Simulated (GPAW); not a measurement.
# Zr4C5 in GPAW: settings compared

One slab, Zr4C5, is run at these levels: LDA, PBE, PBEsol, RPBE; tasks: relaxation of the atoms.

All numbers are computed with GPAW 26.7.0; they aren't measurements. Logs are shortened: lines on timing, memory, paths and dates and some standing lists are left out, and cuts for length are marked. The log counts tension as positive stress, the text compression.

**1. The cell of the first run**

The cell holds a slab with vacuum, 9 atoms: a = 3.324 Å, b = 3.324 Å, c = 25.855 Å, α = 90.00°, β = 90.00°, γ = 120.00°.

**2. Relaxation of the atoms, LDA (the (1 1 1) slab of ZrC, cut from the database cell, not relaxed)**

The input, run.py:

```python
import numpy as np
from ase.constraints import FixAtoms
from ase.io import read, write
from ase.optimize import BFGS
from gpaw import GPAW, PW

atoms = read('POSCAR')
atoms.pbc = (True, True, False)
atoms.set_constraint(FixAtoms([0, 1, 2, 3]))

calc = GPAW(mode=PW(600),
            xc='LDA',
            kpts={'size': (7, 7, 1), 'gamma': True},
            occupations={'name': 'fermi-dirac', 'width': 0.05},
            nbands=62,
            convergence={'density': 1e-05, 'energy': 1e-05},
            maxiter=150,
            poissonsolver={'dipolelayer': 'xy'},
            symmetry={'extra_ids': [1, 1, 1, 1, 0, 0, 0, 0, 0], 'tolerance': 0.001},
            txt='gpaw.txt')
atoms.calc = calc
opt = BFGS(atoms, trajectory='relax.traj', logfile='-')
done = opt.run(fmax=0.02, steps=60)
calc.write('gs.gpw')
write('result.traj', atoms)
print('Converged:', done)
print('Cell:', atoms.cell.cellpar().round(4))
print('Volume:', round(atoms.get_volume(), 4))
print(atoms.get_scaled_positions().round(5))

v = calc.get_electrostatic_potential().mean(axis=(0, 1))
z = np.arange(len(v)) * atoms.cell[2, 2] / len(v)
ef = calc.get_fermi_level()
np.savetxt('planar.dat', np.c_[z, v], fmt='%.4f')
below, above = np.interp([1.5, atoms.cell[2, 2] - 1.5], z, v) - ef
print(f'Work functions: bottom {below:.4f} eV, top {above:.4f} eV')
print('Dipole moment:', *calc.get_dipole_moment().round(5), 'e A')
```

The input, POSCAR:

```
Zr4C5
1.0
    3.3236988564      0.0000000000      0.0000000000
   -1.6618494282      2.8784076442      0.0000000000
    0.0000000000      0.0000000000     25.8551550092
C Zr C Zr C Zr C Zr C
1 1 1 1 1 1 1 1 1
Direct
    0.6666666667      0.3333333333      0.2900775492
    0.0000000000      0.0000000000      0.3425581619
    0.3333333333      0.6666666667      0.3950387746
    0.6666666667      0.3333333333      0.4475193873
    0.0000000000      0.0000000000      0.5000000000
    0.3333333333      0.6666666667      0.5524806127
    0.6666666667      0.3333333333      0.6049612254
    0.0000000000      0.0000000000      0.6574418381
    0.3333333333      0.6666666667      0.7099224508
```

Potentials or basis: the program's PAW data sets (release 1.2.1) made for this functional, pw.

Started as:

```sh
$ OMP_NUM_THREADS=1 python run.py
```

gpaw.txt:

```text
__  _  _
 | _ |_)|_||  |
 |__||  | ||/\| - 26.7.0

Input parameters:
  mode=PW(ecut=600.0),
  convergence={'density': 1e-05, 'energy': 1e-05},
  kpts=MonkhorstPack(size=(7, 7, 1), gamma=True),
  maxiter=150,
  nbands=62,
  occupations=Occupations(name='fermi-dirac', width=0.05),
  poissonsolver=PoissonSolver(dipolelayer='xy'),
  symmetry=Symmetry(extra_ids=array([1, 1, 1, 1, 0, 0, 0, 0, 0]), tolerance=0.001),
  xc=XC(name='LDA')

Diagonalizing LCAO Hamiltonian
Converting LCAO to pw mode

         C

       Zr
            C
         Zr
[... 21 lines left out ...]
Unit cell  # Å
| periodic |         x |        y |         z |   lengths |     angles |
|----------|-----------|----------|-----------|-----------|------------|
|      yes |  3.323699 | 0.000000 |  0.000000 |  3.323699 |  90.000000 |
|      yes | -1.661849 | 2.878408 |  0.000000 |  3.323699 |  90.000000 |
|       no |  0.000000 | 0.000000 | 25.855155 | 25.855155 | 120.000000 |

Number of symmetries: 6
Symmetry operations  # r_c * U_cc + t_c -> r_c
|   | kind |            matrix            |
|---|------|------------------------------|
| 0 |  σ   |  1, 1, 0,  0,-1, 0,  0, 0, 1 |
| 1 |  E   |  1, 0, 0,  0, 1, 0,  0, 0, 1 |
| 2 |  C3  |  0, 1, 0, -1,-1, 0,  0, 0, 1 |
| 3 |  σ   |  0,-1, 0, -1, 0, 0,  0, 0, 1 |
| 4 |  σ   | -1, 0, 0,  1, 1, 0,  0, 0, 1 |
| 5 |  C3  | -1,-1, 0,  1, 0, 0,  0, 0, 1 |

BZ-sampling:
  Number of BZ points: 49
  Number of IBZ points: 8

  Monkhorst-Pack size: [7, 7, 1]
  Monkhorst-Pack shift: [0, 0, 0]

K-points  # in reciprocal-cell coordinates
|   |                                coordinates |     weight |
|---|--------------------------------------------|------------|
| 0 | (  0.00000000,   0.00000000,   0.00000000) | 0.02040816 |
| 1 | (  0.14285714,   0.00000000,   0.00000000) | 0.12244898 |
| 2 | (  0.28571429,  -0.14285714,   0.00000000) | 0.12244898 |
| 3 | (  0.28571429,   0.00000000,   0.00000000) | 0.12244898 |
| 4 | (  0.42857143,  -0.14285714,   0.00000000) | 0.24489796 |
| 5 | (  0.42857143,   0.00000000,   0.00000000) | 0.12244898 |
| 6 | (  0.42857143,   0.28571429,   0.00000000) | 0.12244898 |
| 7 | (  0.42857143,   0.42857143,   0.00000000) | 0.12244898 |

Plane wave coefficients: 8359
Cutoff: 600.0 eV

Spin-components: 1 (collinear spins)
Bands:           62
Projectors:      49
Spin-degeneracy: 2
Datatype:        complex128

Parallelization:
  kpt:    1
  domain: 1
  band:   1

Density:
  Valence electrons: 68.0
  Components: 1
  Grid points: [ 20  20 147]
  Charge: 0.0  # |e|

Potential:
  Grid points: [ 20  20 147]

species:
  C:
    name:    Carbon
    Z:       6.0
    valence: 4
    core:    2
    charge:  0.0  # [|e|]
    compensation charges:
      type: gauss
      rc: 0.20  # [Å]
      lmax: 2
    cutoffs:
      filter: 1.14  # [Å]
      core: 1.14  # [Å]
    projectors
    | kind |    occ | energy [eV] | rcut [Å] |
    |------|--------|-------------|----------|
    |   2s |  2.000 |     -13.639 |    0.635 |
    |   2p |  2.000 |      -5.414 |    0.635 |
    |    s |        |      13.573 |    0.635 |
    |    p |        |      21.797 |    0.635 |
    |    d |        |       0.000 |    0.635 |

    Using partial waves for C as LCAO basis

  Zr:
    name:    Zirconium
    Z:       40.0
    valence: 12
    core:    28
    charge:  0.0  # [|e|]
    compensation charges:
      type: gauss
      rc: 0.40  # [Å]
      lmax: 2
    cutoffs:
      filter: 2.39  # [Å]
      core: 1.59  # [Å]
    projectors
    | kind |    occ | energy [eV] | rcut [Å] |
    |------|--------|-------------|----------|
    |   4s |  2.000 |     -54.491 |    1.323 |
    |   5s |  2.000 |      -4.587 |    1.323 |
    |   4p |  6.000 |     -32.510 |    1.334 |
    |   5p |  0.000 |      -1.548 |    1.334 |
    |   4d |  2.000 |      -3.736 |    1.244 |
    |    d |        |      23.475 |    1.244 |

    Using partial waves for Zr as LCAO basis

Reference energy: -396240.263471  # eV

eigensolver:
  PPCG
  Converge bands: occupied
  niter=2

density mixing:
  MSR1-Mixer
  Pratt-step length: 0.05
  Maximum mixing coefficient: 0.75
  Old densities: 10
  SVD Regularization: 0.005
  Good broyden scale: 1.0
  Trust region scale: 1.0
  Backstep threshold: 4.0
  History deletion threshold: 6.0
  Fourier metric: weight=20.0, sigma=0.015

occupation numbers:
  Fermi-Dirac:
    width: 0.0500  # eV

<gpaw.new.pw.poisson.DipoleLayerPWPoissonSolver object>
xc functional:
  name: None

convergence criteria:
[... 225 lines left out ...]
       Zr
            C

Atoms  # Å, Bohr magnetons
|   | symbol |         x |         y |         z |    initial magnetic moments |
|---|--------|-----------|-----------|-----------|-----------------------------|
| 0 |      C |  1.661849 |  0.959469 |  7.500000 | ( 0.0000,  0.0000,  0.0000) |
| 1 |     Zr |  0.000000 |  0.000000 |  8.856894 | ( 0.0000,  0.0000,  0.0000) |
| 2 |      C | -0.000000 |  1.918938 | 10.213789 | ( 0.0000,  0.0000,  0.0000) |
| 3 |     Zr |  1.661849 |  0.959469 | 11.570683 | ( 0.0000,  0.0000,  0.0000) |
| 4 |      C |  0.000000 | -0.000000 | 12.927972 | ( 0.0000,  0.0000,  0.0000) |
| 5 |     Zr | -0.000000 |  1.918938 | 14.274373 | ( 0.0000,  0.0000,  0.0000) |
| 6 |      C |  1.661849 |  0.959469 | 15.670349 | ( 0.0000,  0.0000,  0.0000) |
| 7 |     Zr | -0.000000 |  0.000000 | 17.073258 | ( 0.0000,  0.0000,  0.0000) |
| 8 |      C | -0.000000 |  1.918938 | 18.192183 | ( 0.0000,  0.0000,  0.0000) |
[... 1023 lines left out ...]
|iter:   1| |  -81.961448 | -3.04 |       |
|iter:   2| |  -90.285694 | -1.73 | -1.74 |
|iter:   3| |  -82.055318 | -1.99 | -1.03 |
|iter:   4| |  -81.880213 | -3.21 | -1.71 |
|iter:   5| |  -81.875678 | -4.74 | -2.34 |
|iter:   6| |  -81.866833 | -4.56 | -2.44 |
|iter:   7| |  -81.866725 | -5.90 | -2.93 |
|iter:   8| |  -81.867555 | -5.06 | -2.95 |
|iter:   9| |  -81.866607 | -5.08 | -3.08 |
|iter:  10| |  -81.868513 | -5.56 | -3.44 |
|iter:  11| |  -81.867593 | -5.82 | -2.87 |
|iter:  12| |  -81.866849 | -6.22 | -3.08 |
|iter:  13| |  -81.866621 | -6.66 | -3.47 |
|iter:  14| |  -81.867232c| -6.33 | -3.88 |
|iter:  15| |  -81.866488 | -6.43 | -3.16 |
|iter:  16| |  -81.866521 | -7.69c| -3.99 |
|iter:  17| |  -81.866530c| -7.91c| -4.30 |
|iter:  18| |  -81.866562c| -8.18c| -4.57 |
|iter:  19| |  -81.866549c| -8.45c| -4.84 |
|iter:  20| |  -81.866558c| -8.82c| -5.48c|

Converged in 20 steps
Energy contributions relative to reference atoms: (reference = -396240.263471)
[... 219 lines left out ...]
|iter     | |      energy | eigst |  dens |
|---------|-|-------------|-------|-------|
|iter:   1| |  -81.866881c| -3.50 |       |
|iter:   2| |  -81.877472 | -4.81 | -3.09 |
|iter:   3| |  -81.866928 | -5.12 | -2.38 |
|iter:   4| |  -81.866902 | -6.34 | -3.29 |
|iter:   5| |  -81.866964c| -6.21 | -3.45 |
|iter:   6| |  -81.866934c| -6.15 | -3.57 |
|iter:   7| |  -81.866953c| -6.27 | -3.76 |
|iter:   8| |  -81.866971c| -6.71 | -3.85 |
|iter:   9| |  -81.866907c| -6.73 | -4.07 |
|iter:  10| |  -81.866918c| -7.75c| -4.27 |
|iter:  11| |  -81.866951c| -7.81c| -4.48 |
|iter:  12| |  -81.866933c| -8.12c| -4.82 |
|iter:  13| |  -81.866945c| -8.72c| -5.05c|
[... 165 lines left out ...]
Forces  # eV/Ang
|        x |        y |        z |
|----------|----------|----------|
| -0.00000 |  0.00000 |  1.81480 |  # C    0
| -0.00000 |  0.00000 | -1.01677 |  # Zr   1
| -0.00000 | -0.00000 | -0.46367 |  # C    2
|  0.00000 |  0.00000 | -0.33352 |  # Zr   3
| -0.00000 |  0.00000 |  0.00352 |  # C    4
|  0.00000 |  0.00000 | -0.00302 |  # Zr   5
|  0.00000 |  0.00000 | -0.00834 |  # C    6
|  0.00000 |  0.00000 | -0.00354 |  # Zr   7
|  0.00000 |  0.00000 |  0.01195 |  # C    8

# Writing to gs.gpw (mode='')
```

Run time: 20 min. Hardware: 1 thread of AMD EPYC 7R43 (Zen 3), shared host; peak memory 0.35 GiB.

What came out:

```yaml
Free_energy: -81.8999 eV
Energy_gained_by_relaxing: 34.3 meV/atom
Ionic_steps: 14
Band_gap_on_the_k_mesh: none (metal or under the smearing width)
Dipole_across_the_slab: 0.00 e·Å
Work_function_of_the_upper_face: 7.00 eV
Work_function_of_the_lower_face: 7.02 eV
```

The path:
```
step  energy change (eV)  largest force (eV/Å)
   1              0.0000                1.7669
   2             -0.0551                1.7742
   3             -0.1877                1.8071
   4             -0.2003                1.8107
   5             -0.2387                1.8310
   6             -0.2428                1.8309
   7             -0.2847                1.8119
   8             -0.2902                1.8110
   9             -0.3042                1.8076
  10             -0.3073                1.8091
  11             -0.3083                1.8103
  12             -0.3084                1.8123
  13             -0.3087                1.8131
  14             -0.3088                1.8148
```

Final structure:
```
CELL_PARAMETERS angstrom
3.32370 0.00000 0.00000
-1.66185 2.87841 0.00000
0.00000 0.00000 25.85516
ATOMIC_POSITIONS crystal
C 0.66667 0.33333 0.29008
Zr 0.00000 0.00000 0.34256
C 0.33333 0.66667 0.39504
Zr 0.66667 0.33333 0.44752
C 0.00000 0.00000 0.49782
Zr 0.33333 0.66667 0.54975
C 0.66667 0.33333 0.59949
Zr 0.00000 0.00000 0.65227
C 0.33333 0.66667 0.69342
```

Levels at points of the mesh, in eV from the Fermi level:
```csv
k point,band 32,band 33,band 34,band 35,band 36,band 37
"(0.00, 0.00, 0.00)",-0.07,-0.07,0.68,1.07,1.07,1.33
```

Caveat: the cutoff is short for stress and forces, so pressures can be off by a GPa or more; the real-space grid changes only in steps as the cell moves.

**3. Relaxation of the atoms, PBE (the (1 1 1) slab of ZrC, cut from the database cell, not relaxed)**

Changes to run.py since step 2:

```diff
@@ -11,3 +11,3 @@
 calc = GPAW(mode=PW(600),
-            xc='LDA',
+            xc='PBE',
             kpts={'size': (7, 7, 1), 'gamma': True},
```

POSCAR is that of step 2.

Potentials or basis: GPAW PAW data sets (gpaw-data 1.2.1), pw.

Started as:

```sh
$ OMP_NUM_THREADS=1 python run.py
```

Run time: 21 min. Hardware: 1 thread of AMD EPYC 7R43 (Zen 3), shared host; peak memory 0.35 GiB.

It converged, with:

```
Free energy                     : -74.2893 eV
Energy gained by relaxing       : 15.7 meV/atom
Ionic steps                     : 16
Band gap on the k mesh          : none (metal or under the smearing width)
Dipole across the slab          : 0.00 e·Å
Work function of the upper face : 6.81 eV
Work function of the lower face : 6.79 eV
```

The path:
```tsv
step	energy change (eV)	largest force (eV/Å)
1	0.0000	1.2902
2	-0.0389	1.2958
3	-0.1114	1.3243
4	-0.1177	1.3281
5	-0.1311	1.3445
6	-0.1320	1.3441
7	-0.1338	1.3430
8	-0.1350	1.3407
9	-0.1362	1.3373
10	-0.1370	1.3360
11	-0.1384	1.3347
12	-0.1399	1.3336
13	-0.1411	1.3367
14	-0.1415	1.3376
15	-0.1417	1.3386
16	-0.1417	1.3398
```

Final structure:
```xyz
9
Lattice="3.3237 0.0000 0.0000 -1.6618 2.8784 0.0000 0.0000 0.0000 25.8552" Properties=species:S:1:pos:R:3 pbc="T T T"
C     1.6618    0.9595    7.5000
Zr    0.0000    0.0000    8.8569
C     0.0000    1.9189   10.2138
Zr    1.6618    0.9595   11.5707
C     0.0000    0.0000   12.9179
Zr    0.0000    1.9189   14.2797
C     1.6618    0.9595   15.6180
Zr    0.0000    0.0000   16.9999
C     0.0000    1.9189   18.1410
```

Levels at points of the mesh, in eV from the Fermi level:
```
           k point  band 30  band 31  band 32  band 33  band 34  band 35  band 36  band 37  band 38  band 39
(0.00, 0.00, 0.00)    -1.31    -0.63     0.01     0.01     0.65     1.08     1.08     1.43     1.43     1.87
```

Caveat: the cutoff is short for stress and forces, so pressures can be off by a GPa or more; the real-space grid changes only in steps as the cell moves.

**4. Relaxation of the atoms, PBEsol (the (1 1 1) slab of ZrC, cut from the database cell, not relaxed)**

Changes to run.py since step 3:

```diff
@@ -4,3 +4,5 @@
 from ase.optimize import BFGS
-from gpaw import GPAW, PW
+from gpaw import GPAW, PW, setup_paths
+
+setup_paths.insert(0, '.')
 
@@ -11,3 +13,3 @@
 calc = GPAW(mode=PW(600),
-            xc='PBE',
+            xc='PBEsol',
             kpts={'size': (7, 7, 1), 'gamma': True},
```

POSCAR is that of step 3.

Potentials or basis: PAW data sets generated in the run's folder for this functional, pw.

Started as:

```sh
$ gpaw-setup -f PBEsol C Zr
$ OMP_NUM_THREADS=1 python run.py
```

It took 18 min on 1 thread of AMD EPYC 7R43 (Zen 3), shared host; peak memory 0.34 GiB.

It converged, with:

```yaml
Free_energy: -78.6621 eV
Energy_gained_by_relaxing: 22.6 meV/atom
Ionic_steps: 14
Band_gap_on_the_k_mesh: none (metal or under the smearing width)
Dipole_across_the_slab: 0.00 e·Å
Work_function_of_the_upper_face: 6.84 eV
Work_function_of_the_lower_face: 6.82 eV
```

Step by step:
```csv
step,energy change (eV),largest force (eV/Å)
1,0.0000,1.4991
2,-0.0433,1.5047
3,-0.1354,1.5350
4,-0.1441,1.5388
5,-0.1672,1.5567
6,-0.1693,1.5561
7,-0.1865,1.5450
8,-0.1890,1.5430
9,-0.1988,1.5373
10,-0.2016,1.5423
11,-0.2030,1.5448
12,-0.2032,1.5474
13,-0.2035,1.5476
14,-0.2036,1.5491
```

Final structure:
```cif
data_structure
_symmetry_space_group_name_H-M 'P 1'
_symmetry_Int_Tables_number 1
_cell_length_a 3.3237
_cell_length_b 3.3237
_cell_length_c 25.8552
_cell_angle_alpha 90.000
_cell_angle_beta 90.000
_cell_angle_gamma 120.000
_cell_volume 247.36
loop_
_atom_site_label
_atom_site_type_symbol
_atom_site_fract_x
_atom_site_fract_y
_atom_site_fract_z
_atom_site_occupancy
C1 C 0.66667 0.33333 0.29008 1
Zr1 Zr 0.00000 0.00000 0.34256 1
C2 C 0.33333 0.66667 0.39504 1
Zr2 Zr 0.66667 0.33333 0.44752 1
C3 C 0.00000 0.00000 0.49870 1
Zr3 Zr 0.33333 0.66667 0.55081 1
C4 C 0.66667 0.33333 0.60166 1
Zr4 Zr 0.00000 0.00000 0.65441 1
C5 C 0.33333 0.66667 0.69738 1
```

Levels at points of the mesh, in eV from the Fermi level:
```csv
k point,band 30,band 31,band 32,band 33,band 34,band 35,band 36,band 37,band 38,band 39
"(0.00, 0.00, 0.00)",-1.37,-0.60,-0.01,-0.01,0.68,1.09,1.09,1.37,1.37,1.90
```

Caveat: the cutoff is short for stress and forces, so pressures can be off by a GPa or more; the real-space grid changes only in steps as the cell moves.

**5. Relaxation of the atoms, RPBE (the (1 1 1) slab of ZrC, cut from the database cell, not relaxed)**

Changes to run.py since step 4:

```diff
@@ -4,5 +4,3 @@
 from ase.optimize import BFGS
-from gpaw import GPAW, PW, setup_paths
-
-setup_paths.insert(0, '.')
+from gpaw import GPAW, PW
 
@@ -13,3 +11,3 @@
 calc = GPAW(mode=PW(600),
-            xc='PBEsol',
+            xc='RPBE',
             kpts={'size': (7, 7, 1), 'gamma': True},
```

POSCAR is that of step 4.

Potentials or basis: the program's PAW data sets (release 1.2.1) made for this functional, pw.

Started as:

```sh
$ OMP_NUM_THREADS=1 python run.py
```

It took 22 min on 1 thread of AMD EPYC 7R43 (Zen 3), shared host; peak memory 0.34 GiB.

The run converged. Its results:

* Free energy: -70.5927 eV
* Energy gained by relaxing: 11.9 meV/atom
* Ionic steps: 16
* Band gap on the k mesh: none (metal or under the smearing width)
* Dipole across the slab: 0.00 e·Å
* Work function of the upper face: 6.72 eV
* Work function of the lower face: 6.69 eV

The path:
```tsv
step	energy change (eV)	largest force (eV/Å)
1	0.0000	1.1445
2	-0.0338	1.1535
3	-0.0906	1.1984
4	-0.0956	1.2100
5	-0.1049	1.2370
6	-0.1056	1.2379
7	-0.1060	1.2390
8	-0.1062	1.2365
9	-0.1063	1.2343
10	-0.1064	1.2337
11	-0.1064	1.2328
12	-0.1065	1.2311
13	-0.1067	1.2284
14	-0.1069	1.2260
15	-0.1071	1.2264
16	-0.1072	1.2275
```

Final structure:
```cif
data_structure
_symmetry_space_group_name_H-M 'P 1'
_symmetry_Int_Tables_number 1
_cell_length_a 3.3237
_cell_length_b 3.3237
_cell_length_c 25.8552
_cell_angle_alpha 90.000
_cell_angle_beta 90.000
_cell_angle_gamma 120.000
_cell_volume 247.36
loop_
_atom_site_label
_atom_site_type_symbol
_atom_site_fract_x
_atom_site_fract_y
_atom_site_fract_z
_atom_site_occupancy
C1 C 0.66667 0.33333 0.29008 1
Zr1 Zr 0.00000 0.00000 0.34256 1
C2 C 0.33333 0.66667 0.39504 1
Zr2 Zr 0.66667 0.33333 0.44752 1
C3 C 0.00000 0.00000 0.50027 1
Zr3 Zr 0.33333 0.66667 0.55317 1
C4 C 0.66667 0.33333 0.60570 1
Zr4 Zr 0.00000 0.00000 0.65937 1
C5 C 0.33333 0.66667 0.70460 1
```

Levels at points of the mesh, in eV from the Fermi level:
| k point | band 31 | band 32 | band 33 | band 34 | band 35 | band 36 | band 37 | band 38 |
| --- | --- | --- | --- | --- | --- | --- | --- | --- |
| (0.00, 0.00, 0.00) | -0.64 | 0.04 | 0.04 | 0.64 | 1.09 | 1.09 | 1.46 | 1.46 |

Caveat: the cutoff is short for stress and forces, so pressures can be off by a GPa or more; the real-space grid changes only in steps as the cell moves.

**6. Summary**

| level | potentials or basis | gap on the mesh (eV) | work function (eV) |
| --- | --- | --- | --- |
| LDA | the program's PAW data sets (release 1.2.1) made for this functional, pw | none | 7.00 |
| PBE | GPAW PAW data sets (gpaw-data 1.2.1), pw | none | 6.81 |
| PBEsol | PAW data sets generated in the run's folder for this functional, pw | none | 6.84 |
| RPBE | the program's PAW data sets (release 1.2.1) made for this functional, pw | none | 6.72 |

Alike in all rows: task relaxation of the atoms; no spin polarisation; cell atoms relaxed from: the (1 1 1) slab of ZrC, cut from the database cell, not relaxed; k mesh 7 × 7 × 1; cutoff (eV) 600; smearing fermi-dirac 0.05 eV.

Caveats: the cutoff is short for stress and forces, so pressures can be off by a GPa or more; the real-space grid changes only in steps as the cell moves.

Absolute energies hang on the potentials; compare differences alone.
